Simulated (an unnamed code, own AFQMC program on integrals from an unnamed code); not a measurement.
# CuF (singlet): AFQMC on the coupled-cluster ladder at distance Cu1–F2 = 6.059 Å, def2-SVP

How near does AFQMC come to the top of the ladder for CuF (singlet)?

The runs use the unnamed code, Gaussian basis, and an in-house AFQMC program on its integrals; all values are calculated; def2-SVP, frozen cores.

Plan: PBE (unrestricted); r2SCAN (unrestricted); PBE0 (unrestricted); B3LYP (unrestricted); wB97M-V (unrestricted); B2PLYP (unrestricted); CCSD(T) on RHF; UHF; CCSD(T) on UHF; Phaseless AFQMC, CISD trial on UHF.

4 further runs of the same task are left out: 4 that didn't finish.

## Step 1: The geometry

The geometry derives from a PBE0/def2-TZVP stationary point (not a proven minimum). One bond is set to the value named and the two fragments are kept rigid.

2 atoms, charge 0, spin multiplicity 1.

Atoms are counted from 1 here; the program's logs count them from 0.

No contacts short enough for the rule that draws bonds.

## Step 2: PBE (unrestricted)

The input, in.yaml:

```yaml
crystal:
  periodic: [false, false, false]
  atoms:
    - {symbol: Cu, position_ang: [0.000000, 0.000000, 0.000000]}
    - {symbol: F, position_ang: [0.000000, 0.000000, 6.059000]}
basis:
  gaussian: {orbitals: def2-SVP}
magnetization: {spin_polarized: true, initial_magnetization: 0}
hamiltonian: {xc: {name: PBE}}
output: {orbitals: {seedname: orbitals}}
```

Started as:

```bash
$ dft run in.yaml --threads 1 --pin off --events-out ev --progress --plain --max-ram 1382MiB
```

Standard output, shortened:

```text
Functional definition: PBE
  name "PBE"
  cite "Perdew, Burke & Ernzerhof, Phys. Rev. Lett. 77, 3865 (1996) doi:10.1103/PhysRevLett.77.3865"
  parent pbe
[...]
532 factors; their error is unknown
[...]
mean field -47335.19899776 eV, -1739.5364782176 hartree, gradient 6.3e-6 eV, S^2 0.776248; 29 other end points of the search recorded, 0 dependent functions left out
reference -47335.19904392 eV, -1739.5364799137 hartree; 19, 19 occupied and 26, 26 virtual orbitals, 532 factors
Total energy: -47335.19904392 eV, -1739.5364799137 hartree
```

Wall time 35 s (1 thread of Arm Neoverse V2, shared host).

From the report: ⟨S²⟩ of the determinant 0.776 (pure singlet: 0.00). The determinant is far from a pure spin state, so its energy mixes those of several spin states (harmless only where they are near-degenerate, as at dissociation).

## Step 3: r2SCAN (unrestricted)

in.yaml: that of step 2 with these lines changed.

```diff
@@ -8,3 +8,2 @@
 magnetization: {spin_polarized: true, initial_magnetization: 0}
-hamiltonian: {xc: {name: PBE}}
-output: {orbitals: {seedname: orbitals}}
+hamiltonian: {xc: {name: r2SCAN}}
```

The command is unchanged.

Standard output, shortened:

```text
Functional definition: r2SCAN
  name "r2SCAN"
  cite "Furness, Kaplan, Ning, Perdew & Sun, J. Phys. Chem. Lett. 11, 8208 (2020) doi:10.1021/acs.jpclett.0c02405"
  cite "Furness, Kaplan, Ning, Perdew & Sun, J. Phys. Chem. Lett. 11, 9248 (2020) doi:10.1021/acs.jpclett.0c03077"
  parent r2scan
[...]
532 factors; their error is unknown
[...]
mean field -47342.90477949 eV, -1739.8196604727 hartree, gradient 1.4e-6 eV, S^2 0.837559; 29 other end points of the search recorded, 0 dependent functions left out
reference -47342.90479981 eV, -1739.8196612197 hartree; 19, 19 occupied and 26, 26 virtual orbitals, 532 factors
Total energy: -47342.90479981 eV, -1739.8196612197 hartree
```

Run time: 2.6 min. Hardware: 1 thread of Arm Neoverse V2, shared host.

From the report: ⟨S²⟩ of the determinant 0.838 (pure singlet: 0.00). The determinant is far from a pure spin state, so its energy mixes those of several spin states (harmless only where they are near-degenerate, as at dissociation).

## Step 4: PBE0 (unrestricted)

in.yaml: that of step 3 with these lines changed.

```diff
@@ -8,2 +8,3 @@
 magnetization: {spin_polarized: true, initial_magnetization: 0}
-hamiltonian: {xc: {name: r2SCAN}}
+hamiltonian: {xc: {name: PBE0}}
+output: {orbitals: {seedname: orbitals}}
```

The command is unchanged.

Standard output, shortened:

```text
Functional definition: PBE0
  name "PBE0"
  cite "Adamo & Barone, J. Chem. Phys. 110, 6158 (1999) doi:10.1063/1.478522"
  cite "Perdew, Burke & Ernzerhof, Phys. Rev. Lett. 77, 3865 (1996) doi:10.1103/PhysRevLett.77.3865"
  parent pbe
[...]
472 factors; integrals over basis functions are off by at most 1.1e-4 eV
[...]
mean field -47335.40160602 eV, -1739.5439239336 hartree, gradient 2.8e-6 eV, S^2 0.829228; 11 other end points of the search recorded, 0 dependent functions left out
reference -47335.40164182 eV, -1739.5439252491 hartree; 19, 19 occupied and 26, 26 virtual orbitals, 472 factors
Total energy: -47335.40164182 eV, -1739.5439252491 hartree
```

It took 13 s on 1 thread of Arm Neoverse V2, shared host.

From the report: ⟨S²⟩ of the determinant 0.829 (pure singlet: 0.00). The determinant is far from a pure spin state, so its energy mixes those of several spin states (harmless only where they are near-degenerate, as at dissociation).

## Step 5: B3LYP (unrestricted)

in.yaml: that of step 4 with these lines changed.

```diff
@@ -8,3 +8,2 @@
 magnetization: {spin_polarized: true, initial_magnetization: 0}
-hamiltonian: {xc: {name: PBE0}}
-output: {orbitals: {seedname: orbitals}}
+hamiltonian: {xc: {name: B3LYP}}
```

Launched as before.

Standard output, shortened:

```text
Functional definition: B3LYP
  name "B3LYP"
  cite "Stephens, Devlin, Chabalowski & Frisch, J. Phys. Chem. 98, 11623 (1994) doi:10.1021/j100096a001"
  cite "Becke, Phys. Rev. A 38, 3098 (1988) doi:10.1103/PhysRevA.38.3098"
  cite "Lee, Yang & Parr, Phys. Rev. B 37, 785 (1988) doi:10.1103/PhysRevB.37.785"
  cite "Vosko, Wilk & Nusair, Can. J. Phys. 58, 1200 (1980) doi:10.1139/p80-159"
[...]
472 factors; integrals over basis functions are off by at most 1.1e-4 eV
[...]
mean field -47345.94393156 eV, -1739.9313472513 hartree, gradient 4.5e-6 eV, S^2 0.801218; 13 other end points of the search recorded, 0 dependent functions left out
reference -47345.94413735 eV, -1739.9313548142 hartree; 19, 19 occupied and 26, 26 virtual orbitals, 472 factors
Total energy: -47345.94413735 eV, -1739.9313548142 hartree
```

Run time: 18 s. Hardware: 1 thread of Arm Neoverse V2, shared host.

From the report: ⟨S²⟩ of the determinant 0.801 (pure singlet: 0.00). The determinant is far from a pure spin state, so its energy mixes those of several spin states (harmless only where they are near-degenerate, as at dissociation).

## Step 6: wB97M-V (unrestricted)

in.yaml: that of step 5 with these lines changed.

```diff
@@ -8,2 +8,3 @@
 magnetization: {spin_polarized: true, initial_magnetization: 0}
-hamiltonian: {xc: {name: B3LYP}}
+hamiltonian: {xc: {name: wB97M-V}}
+output: {orbitals: {seedname: orbitals}}
```

The command is unchanged.

Standard output, shortened:

```text
Functional definition: wB97M-V
  name "wB97M-V"
  cite "Mardirossian & Head-Gordon, J. Chem. Phys. 144, 214110 (2016) doi:10.1063/1.4952647"
  cite "Becke, J. Chem. Phys. 107, 8554 (1997) doi:10.1063/1.475007"
  cite "Vydrov & Van Voorhis, J. Chem. Phys. 133, 244103 (2010) doi:10.1063/1.3521275"
  # Of w^i u^j: cxij and so on, Table III.
[...]
  gx(w, u) = 1 - cx + cx01*u + cx10*w
  gss(w, u) = css00 + css04*u^4 + css10*w + css20*w^2 + css43*w^4*u^3
  gos(w, u) = cos00 + cos10*w + (cos20 + cos21*u)*w^2 + (cos60 + cos61*u)*w^6
[...]
      + integral(e_c_pw_mod_opposite_spin*gos(b97_w_opposite, b97_u_opposite)) + vv10(b, c)
472 factors; integrals over basis functions are off by at most 1.1e-4 eV
77 factors; integrals over basis functions are off by at most 1.3e-4 eV
[...]
mean field -47341.07401085 eV, -1739.7523809662 hartree, gradient 5.2e-8 eV, S^2 1.001247; 10 other end points of the search recorded, 0 dependent functions left out
reference -47341.07405366 eV, -1739.7523825397 hartree; 19, 19 occupied and 26, 26 virtual orbitals, 472 factors
Total energy: -47341.07405366 eV, -1739.7523825397 hartree
```

It took 2.7 min on 1 thread of Arm Neoverse V2, shared host.

From the report: ⟨S²⟩ of the determinant 1.001 (pure singlet: 0.00). The determinant is far from a pure spin state, so its energy mixes those of several spin states (harmless only where they are near-degenerate, as at dissociation).

## Step 7: B2PLYP (unrestricted)

in.yaml: that of step 6 with these lines changed.

```diff
@@ -8,3 +8,3 @@
 magnetization: {spin_polarized: true, initial_magnetization: 0}
-hamiltonian: {xc: {name: wB97M-V}}
-output: {orbitals: {seedname: orbitals}}
+hamiltonian: {xc: {name: B2PLYP}}
+correlation: {electrons: outside_noble_gas}
```

The command is unchanged.

Standard output, shortened:

```text
Functional definition: B2PLYP
  name "B2PLYP"
  cite "Grimme, J. Chem. Phys. 124, 034108 (2006) doi:10.1063/1.2148954"
  cite "Becke, Phys. Rev. A 38, 3098 (1988) doi:10.1103/PhysRevA.38.3098"
  cite "Lee, Yang & Parr, Phys. Rev. B 37, 785 (1988) doi:10.1103/PhysRevB.37.785"
[...]
472 factors; integrals over basis functions are off by at most 1.1e-4 eV
[...]
mean field -47329.77830824 eV, -1739.3372715517 hartree, gradient 1.2e-10 eV, S^2 1.001765; 8 other end points of the search recorded, 0 dependent functions left out
10 core orbitals not correlated: weight in the atoms' cores, before any rotation towards them, 1.000 or more for the frozen orbitals, at most 0.000 for the correlated occupied ones
reference -47329.77843867 eV, -1739.3372763451 hartree; 9, 9 occupied and 26, 26 virtual orbitals, 472 factors
second order -13.49928669 eV of doubles, -0.00000000 eV of singles
Total energy: -47333.42324608 eV, -1739.4712205467 hartree
```

Run time: 27 s. Hardware: 1 thread of Arm Neoverse V2, shared host.

From the report: ⟨S²⟩ of the determinant 1.002 (pure singlet: 0.00). The determinant is far from a pure spin state, so its energy mixes those of several spin states (harmless only where they are near-degenerate, as at dissociation).

## Step 8: CCSD(T) on RHF

The input, in.yaml:

```yaml
crystal:
  periodic: [false, false, false]
  atoms:
    - {symbol: Cu, position_ang: [0.000000, 0.000000, 0.000000]}
    - {symbol: F, position_ang: [0.000000, 0.000000, 6.059000]}
basis:
  gaussian: {orbitals: def2-SVP}
magnetization: {spin_polarized: false}
correlation: {method: ccsd_t, electrons: outside_noble_gas, hamiltonian_folder: ham}
```

Launched as before.

Standard output, shortened:

```text
Functional definition: HF
  name "HF"
  cite "Fock, Z. Phys. 61, 126 (1930) doi:10.1007/BF01340294"
  parent pbe
[...]
472 factors; integrals over basis functions are off by at most 1.1e-4 eV
[...]
mean field -47288.83634554 eV, -1737.8326821741 hartree, gradient 7.1e-6 eV, S^2 0.000000; 10 other end points of the search recorded, 0 dependent functions left out; unrestricted orbitals would lower it
[...]
determinant -47288.83634554 eV, -1737.8326821741 hartree, with singles and doubles -47298.88576432 eV, -1738.2019915025 hartree
determinant -47288.69022409 eV, -1737.8273123098 hartree, with singles and doubles -47300.33892684 eV, -1738.2553942402 hartree
determinant -47288.83634554 eV, -1737.8326821741 hartree, with singles and doubles -47302.73652701 eV, -1738.3435044214 hartree
determinant -47288.69022409 eV, -1737.8273123098 hartree, with singles and doubles -47300.42784843 eV, -1738.2586620483 hartree
determinant -47274.66159728 eV, -1737.3117697836 hartree, with no singles and doubles
[...]
unrestricted determinant -47292.64475298 eV, -1737.9726385662 hartree, S^2 1.0029
10 core orbitals not correlated: weight in the atoms' cores, before any rotation towards them, 1.000 or more for the frozen orbitals, at most 0.000 for the correlated occupied ones
reference -47288.83634554 eV, -1737.8326821741 hartree; 9, 9 occupied and 26, 26 virtual orbitals, 472 factors
second order -13.70033277 eV of doubles, -0.00000000 eV of singles
cycle   1  -11.59494517 eV  change    9.5e-1 eV  update   3.8e-1
[...]
cycle  53  -13.90017502 eV  change   -1.8e-6 eV  update   2.3e-6
perturbative correction -30.54945959 eV, -1.1226719327 hartree
WARN: the results are in doubt because among natural orbitals full CI differs from the method by +29.694 eV
Total energy: -47333.28598015 eV, -1739.4661761169 hartree
In doubt: among natural orbitals full CI differs from the method by +29.694 eV
```

It took 7.5 s on 1 thread of Arm Neoverse V2, shared host.

From the report: correlation -44.4496 eV; T1 0.287; largest double amplitude 2.09. The program marks this result as in doubt; its last lines say why.

This run also writes the integrals to the folder ham.

## Step 9: UHF

The input, in.yaml:

```yaml
crystal:
  periodic: [false, false, false]
  atoms:
    - {symbol: Cu, position_ang: [0.000000, 0.000000, 0.000000]}
    - {symbol: F, position_ang: [0.000000, 0.000000, 6.059000]}
basis:
  gaussian: {orbitals: def2-SVP}
magnetization: {spin_polarized: true, initial_magnetization: 0}
hamiltonian: {xc: hf}
output: {orbitals: {seedname: orbitals}}
```

Launched as before.

Standard output, shortened:

```text
Functional definition: HF
  name "HF"
  cite "Fock, Z. Phys. 61, 126 (1930) doi:10.1007/BF01340294"
  parent pbe
[...]
472 factors; integrals over basis functions are off by at most 1.1e-4 eV
[...]
mean field -47292.64487695 eV, -1737.9726431219 hartree, gradient 2.8e-6 eV, S^2 1.002960; 10 other end points of the search recorded, 0 dependent functions left out
reference -47292.64487695 eV, -1737.9726431219 hartree; 19, 19 occupied and 26, 26 virtual orbitals, 472 factors
Total energy: -47292.64487695 eV, -1737.9726431219 hartree
```

Wall time 3.5 s (1 thread of Arm Neoverse V2, shared host).

From the report: ⟨S²⟩ of the determinant 1.003 (pure singlet: 0.00). The determinant is far from a pure spin state, so its energy mixes those of several spin states (harmless only where they are near-degenerate, as at dissociation).

## Step 10: CCSD(T) on UHF

in.yaml: that of step 9 with these lines changed.

```diff
@@ -8,3 +8,2 @@
 magnetization: {spin_polarized: true, initial_magnetization: 0}
-hamiltonian: {xc: hf}
-output: {orbitals: {seedname: orbitals}}
+correlation: {method: ccsd_t, electrons: outside_noble_gas, hamiltonian_folder: ham}
```

The command is unchanged.

Standard output, shortened:

```text
Functional definition: HF
  name "HF"
  cite "Fock, Z. Phys. 61, 126 (1930) doi:10.1007/BF01340294"
  parent pbe
[...]
472 factors; integrals over basis functions are off by at most 1.1e-4 eV
[...]
mean field -47292.64487695 eV, -1737.9726431219 hartree, gradient 7.2e-11 eV, S^2 1.002960; 32 other end points of the search recorded, 0 dependent functions left out
determinant -47292.64487695 eV, -1737.9726431219 hartree, with singles and doubles -47303.57157270 eV, -1738.3741917844 hartree
determinant -47292.64475111 eV, -1737.9726384973 hartree, with singles and doubles -47303.57141331 eV, -1738.3741859267 hartree
determinant -47292.38380127 eV, -1737.9630487676 hartree, with singles and doubles -47302.21077815 eV, -1738.3241835070 hartree
determinant -47292.38379006 eV, -1737.9630483557 hartree, with singles and doubles -47302.21072917 eV, -1738.3241817068 hartree
[...]
determinant -47288.69022409 eV, -1737.8273123098 hartree, with singles and doubles -47300.35263055 eV, -1738.2558978422 hartree
determinant -47292.64487695 eV, -1737.9726431219 hartree, with singles and doubles -47303.57147995 eV, -1738.3741883758 hartree
determinant -47292.64475111 eV, -1737.9726384973 hartree, with singles and doubles -47303.57133545 eV, -1738.3741830654 hartree
determinant -47288.69022409 eV, -1737.8273123098 hartree, with no singles and doubles
10 core orbitals not correlated: weight in the atoms' cores, before any rotation towards them, 1.000 or more for the frozen orbitals, at most 0.000 for the correlated occupied ones
reference -47292.64487695 eV, -1737.9726431219 hartree; 9, 9 occupied and 26, 26 virtual orbitals, 472 factors
second order -11.45853970 eV of doubles, -0.00000000 eV of singles
cycle   1  -10.92661273 eV  change   -9.7e-6 eV  update   3.8e-6
perturbative correction -0.33737307 eV, -0.0123982317 hartree
Total energy: -47303.90886275 eV, -1738.3865869650 hartree
```

Wall time 39 s (1 thread of Arm Neoverse V2, shared host).

From the report: ⟨S²⟩ of the determinant 1.003 (pure singlet: 0.00); correlation -11.2640 eV; T1 0.009; largest double amplitude 0.05. The determinant is far from a pure spin state, so its energy mixes those of several spin states (harmless only where they are near-degenerate, as at dissociation).

This run also writes the integrals to the folder ham.

## Step 11: Phaseless AFQMC, CISD trial on UHF

It reads the integrals that the CCSD(T) run on this determinant wrote.

Started as:

```bash
$ afqmc ham --method phaseless --trial cisd --walkers 60 --populations 1 --least-time 40 --time-step 0.005 --steps-per-block 50 --equilibration-blocks 40 --max-blocks 300 --target-error 0.00102 --factor-cut 1e-05 --start spin_pure --seed 1107 --release-times 0.24,0.6,1.2,1.8,2.6 --release-step 0.04 --release-every 4 --taylor-order 6
```

Standard output:

```text
orbitals 35  electrons 9 9  factors 250 of 472
reference energy -1737.97264312 Eh
CCSD correlation -0.40154555 Eh in 11 cycles, weight of the determinant in the CISD state 0.9234
energy of the start -1738.374097 Eh
 block  time / (1/Eh)  mean weight  energy / Eh
     1     0.250  0.9995  -1738.373135
     2     0.500  0.9963  -1738.377044
     3     0.750  1.0012  -1738.372518
     4     1.000  1.0030  -1738.379573
     5     1.250  1.0017  -1738.376792
     6     1.500  0.9947  -1738.379304
     7     1.750  1.0019  -1738.376286
     8     2.000  1.0013  -1738.381771
     9     2.250  1.0000  -1738.379599
    10     2.500  0.9995  -1738.381849
    11     2.750  1.0020  -1738.391040
    16     4.000  0.9971  -1738.385625
    21     5.250  1.0020  -1738.376551
    26     6.500  0.9966  -1738.379329
    31     7.750  1.0001  -1738.387875
    36     9.000  0.9956  -1738.396747
    41    10.250  0.9979  -1738.385245
    46    11.500  0.9972  -1738.401725
    51    12.750  0.9970  -1738.388282
    56    14.000  1.0023  -1738.380078
    61    15.250  0.9998  -1738.399690
    66    16.500  1.0007  -1738.377137
    71    17.750  0.9976  -1738.390975
    76    19.000  0.9980  -1738.373417
    81    20.250  1.0015  -1738.406338
    86    21.500  1.0042  -1738.379406
    91    22.750  1.0015  -1738.376465
    96    24.000  1.0049  -1738.377761
   101    25.250  0.9992  -1738.395152
   106    26.500  1.0061  -1738.381026
   111    27.750  1.0022  -1738.384475
   116    29.000  1.0076  -1738.377249
   121    30.250  0.9997  -1738.379639
   126    31.500  1.0019  -1738.407171
   131    32.750  1.0054  -1738.382999
   136    34.000  1.0050  -1738.367575
   141    35.250  0.9923  -1738.379634
   146    36.500  0.9978  -1738.400901
   151    37.750  1.0029  -1738.398413
   156    39.000  0.9999  -1738.374050
   161    40.250  0.9959  -1738.379336
   166    41.500  1.0031  -1738.371274
   171    42.750  1.0025  -1738.373335
   176    44.000  1.0000  -1738.388866
   181    45.250  0.9991  -1738.381710
   186    46.500  1.0008  -1738.374033
   191    47.750  0.9997  -1738.375524
   196    49.000  0.9979  -1738.371138
blocks merged  error / Eh  count
     1  0.000793  160
     2  0.000923  80
     4  0.000881  40
     8  0.001000  20
    16  0.001162  10
released: time / (1/Eh)  energy / Eh  error  mean overlap
  0.24  -1738.384081  0.001689  0.9964
  0.60  -1738.387195  0.002878  1.0069
  1.20  -1738.378799  0.002798  1.0293
  1.80  -1738.377499  0.007506  1.0179
  2.60  -1738.403422  0.019399  0.8522
energy -1738.383097 +/- 0.001000 Eh
```

Energy -47303.8139 ± 0.0272 eV. Caveats: constraint bias not in the error.

## Step 12: All levels side by side

On the UHF determinant, counted from CCSD(T) (a yardstick, not exact):

| level | energy (eV) | from CCSD(T) (kcal/mol) | statistical error (kcal/mol) |
| --- | --- | --- | --- |
| HF | -47292.6449 | +259.75 |  |
| MP2 | -47304.1034 | -4.49 |  |
| CCSD | -47303.5715 | +7.78 |  |
| CCSD(T) | -47303.9089 | 0.00 |  |
| Phaseless AFQMC, CISD trial, step 0.005, 60 walkers | -47303.8139 | +2.19 | 0.63 |

The functionals' totals stand on their own zeros and serve differences with other points: PBE -47335.199 eV; r2SCAN -47342.905 eV; PBE0 -47335.402 eV; B3LYP -47345.944 eV; wB97M-V -47341.074 eV; B2PLYP -47333.423 eV.

## Step 13: Outcome

```
                                       quantity                  value
Phaseless AFQMC, CISD trial on UHF from CCSD(T)  +2.19 ± 0.63 kcal/mol
```

In words: On UHF the phaseless walk with the CISD trial lies +2.19 kcal/mol from CCSD(T), 3 times its error bar. Error bars are statistical and leave out the constraint, the time step and what remains of the start.
